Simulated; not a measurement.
**LaB2Rh3: elastic constants**

This session takes LaB2Rh3 and sets out to find the equilibrium cell, relax to small forces and stress and get the elastic tensor.

Program: an electronic-structure code. Level of theory: DFT r2SCAN, scalar-relativistic, plane waves, PAW. These are calculated values, not measurements.

## 1. The structure to begin with

It takes space group P6/mmm (No. 191, hexagonal). The conventional cell has a = 5.483 Å, b = 5.483 Å, c = 3.141 Å, α = 90.00°, β = 90.00°, γ = 120.00°. La (site symmetry 6/mmm) has 2 La at 3.14 Å and 12 Rh at 3.16 Å and 6 B at 3.17 Å as nearest neighbours. B (site symmetry -6m2) is surrounded by 6 Rh at 2.23 Å and 3 La at 3.17 Å. Around Rh (site symmetry mmm) lie 4 B at 2.23 Å.

Coordinates:

```
La B Rh
1.0
     5.48300    0.00000    0.00000
    -2.74150    4.74842    0.00000
     0.00000    0.00000    3.14100
La B Rh
1 2 3
Direct
  0.00000 0.00000 0.00000
  0.33333 0.66667 0.00000
  0.66667 0.33333 0.00000
  0.50000 0.00000 0.50000
  0.50000 0.50000 0.50000
  0.00000 0.50000 0.50000
```

Source of the structure: the Crystallography Open Database.

(A quick probe on a coarse mesh, which set the mesh and smearing, is not shown.)

## 3. Relaxing cell and atoms

The input, input.yaml:

```yaml
crystal:
  lattice:
    - [5.483, 0.0, 0.0]
    - [-2.7415, 4.748417289, 0.0]
    - [0.0, 0.0, 3.141]
  atoms:
    - { symbol: La, position: [0.0, 0.0, 0.0] }
    - { symbol: B, position: [0.3333333333, 0.6666666667, 0.0] }
    - { symbol: B, position: [0.6666666667, 0.3333333333, 0.0] }
    - { symbol: Rh, position: [0.5, 0.0, 0.5] }
    - { symbol: Rh, position: [0.5, 0.5, 0.5] }
    - { symbol: Rh, position: [0.0, 0.5, 0.5] }
basis:
  ecutwfc: 500
kpoints:
  mp_grid: { grid: [9, 9, 12] }
hamiltonian:
  xc: r2scan
scf:
  occupations: { method: gaussian, width: 0.1 }
output:
  forces: true
  stress: true
  eigenvalues: true
  write_density: true
  write_potential: true
  elf: true
  volumetric_format: npy
relax:
  adjacent_minimum: "off"
  f_tol: 0.005
  max_steps: 80
  cell: { stress_tol: 0.05 }
```

Command:

```
> dft run input.yaml --threads 4 --pin off --max-ram 10240MiB --backend cpu --events-out ev --progress --plain --runs-dir out
```

Further runs follow: tight relaxation for the response runs, with the smearing for a metal; elastic constants, atoms relaxed.

What does the calculation give? Wanted: relaxed cell; volume; C11, C12, C44; C33, C13, C66; B, G, E; Poisson ratio; Debye temperature.

As calculated:

| quantity | value |
| --- | --- |
| relaxed cell | a = 5.503 Å, b = 5.503 Å, c = 3.120 Å, α = 90.00°, β = 90.00°, γ = 120.00° |
| space group (0.01 Å) | P6/mmm (No. 191) |
| volume | 13.64 Å³/atom |
| C11, C12, C44 (relaxed-ion) | 370, 105, 96 GPa |
| C33, C13, C66 (relaxed-ion) | 255, 171, 132 GPa |
| B, G, E (Hill) (relaxed-ion) | 209, 95, 247 GPa |
| Poisson ratio (relaxed-ion) | 0.30 |
| Debye temperature | 440 K |

The volume hardly moved (+0.1 %). The tensor is positive definite (least eigenvalue 96 GPa), so the crystal resists every homogeneous strain. By Pugh's rule of thumb B/G = 2.20 (over 1.75) points to a ductile solid; Young's modulus ranges from about 131 to 276 GPa with direction. Against the measured Debye temperature of LaB2Rh3, 518 K (“Role of electronic correlations in the Kagome lattice superconductor LaRh3B2”, 2022, arxiv:2212.02899), the calculated 440 K is off by -15.1 %. Spin-orbit coupling is left out for La.

**Sources of the measured values.**

LaRh₃B₂: deposited structure and superconductivity

Q: What are the lattice constants?
A: Powder X-ray refinement of two arc-melted polycrystals of the hexagonal kagome phase (P6/mmm) gave a = 5.484 Å and c = 3.139 Å for sample S1, and a = 5.486 Å and c = 3.136 Å for S2 [1]. An earlier sample, quoted in the same paper, had a = 5.483 Å and c = 3.142 Å [1]. Thermal expansion and zero-point motion make a deposited cell slightly larger than the static one.

Q: At what temperature does it superconduct?
A: This depends on the sample. The resistive onset lies at 2.05 K in S1 and 2.6 K in S2, although both were made from the same nominal proportions [1]. An equal-entropy construction on heat-capacity data puts the bulk transition at about 2.5 K [1]. The earlier sample had a transition at 2.2 K [1]. Among these three cells, the transition temperature does not follow c monotonically.

Q: What does the heat capacity say about the electrons?
A: Extrapolating the normal-state data from above the transition to zero temperature gives an estimated Sommerfeld coefficient of 11.8 mJ mol⁻¹ K⁻² [1]. This includes many-body enhancement, so the bare band value is lower; electron-phonon coupling of the strength given below would alone account for a factor of roughly 1.4 to 1.5.

Q: How stiff is the lattice, and how strong is the coupling?
A: The Debye temperature from heat capacity is 518 K [1]. Putting it and the 2.5 K transition into the McMillan formula gives an electron-phonon constant of 0.43 for an assumed μ* of 0.10, or 0.52 for 0.15, which the source calls moderate coupling [1]. The constant is thus derived, and depends on the choice of μ*.

Sources

[1] "Role of electronic correlations in the Kagome lattice superconductor LaRh$_3$B$_2$" (2022, arXiv:2212.02899)

“Role of electronic correlations in the Kagome lattice superconductor LaRh3B2”, 2022, arxiv:2212.02899 reports, for a bulk crystal of LaB2Rh3: debye temperature 518 K.

Wall-clock times with 6 atoms in the input: r2SCAN single point, 7.1 s; r2SCAN cell relaxation (2 runs), 74 to 92 s each; r2SCAN elastic-constant run, 12 min. They ran on 4 threads of Arm Neoverse N1. The times give a sense of scale, and aren't a controlled comparison. The hosts were shared, so the times are rough. The program was a development build.
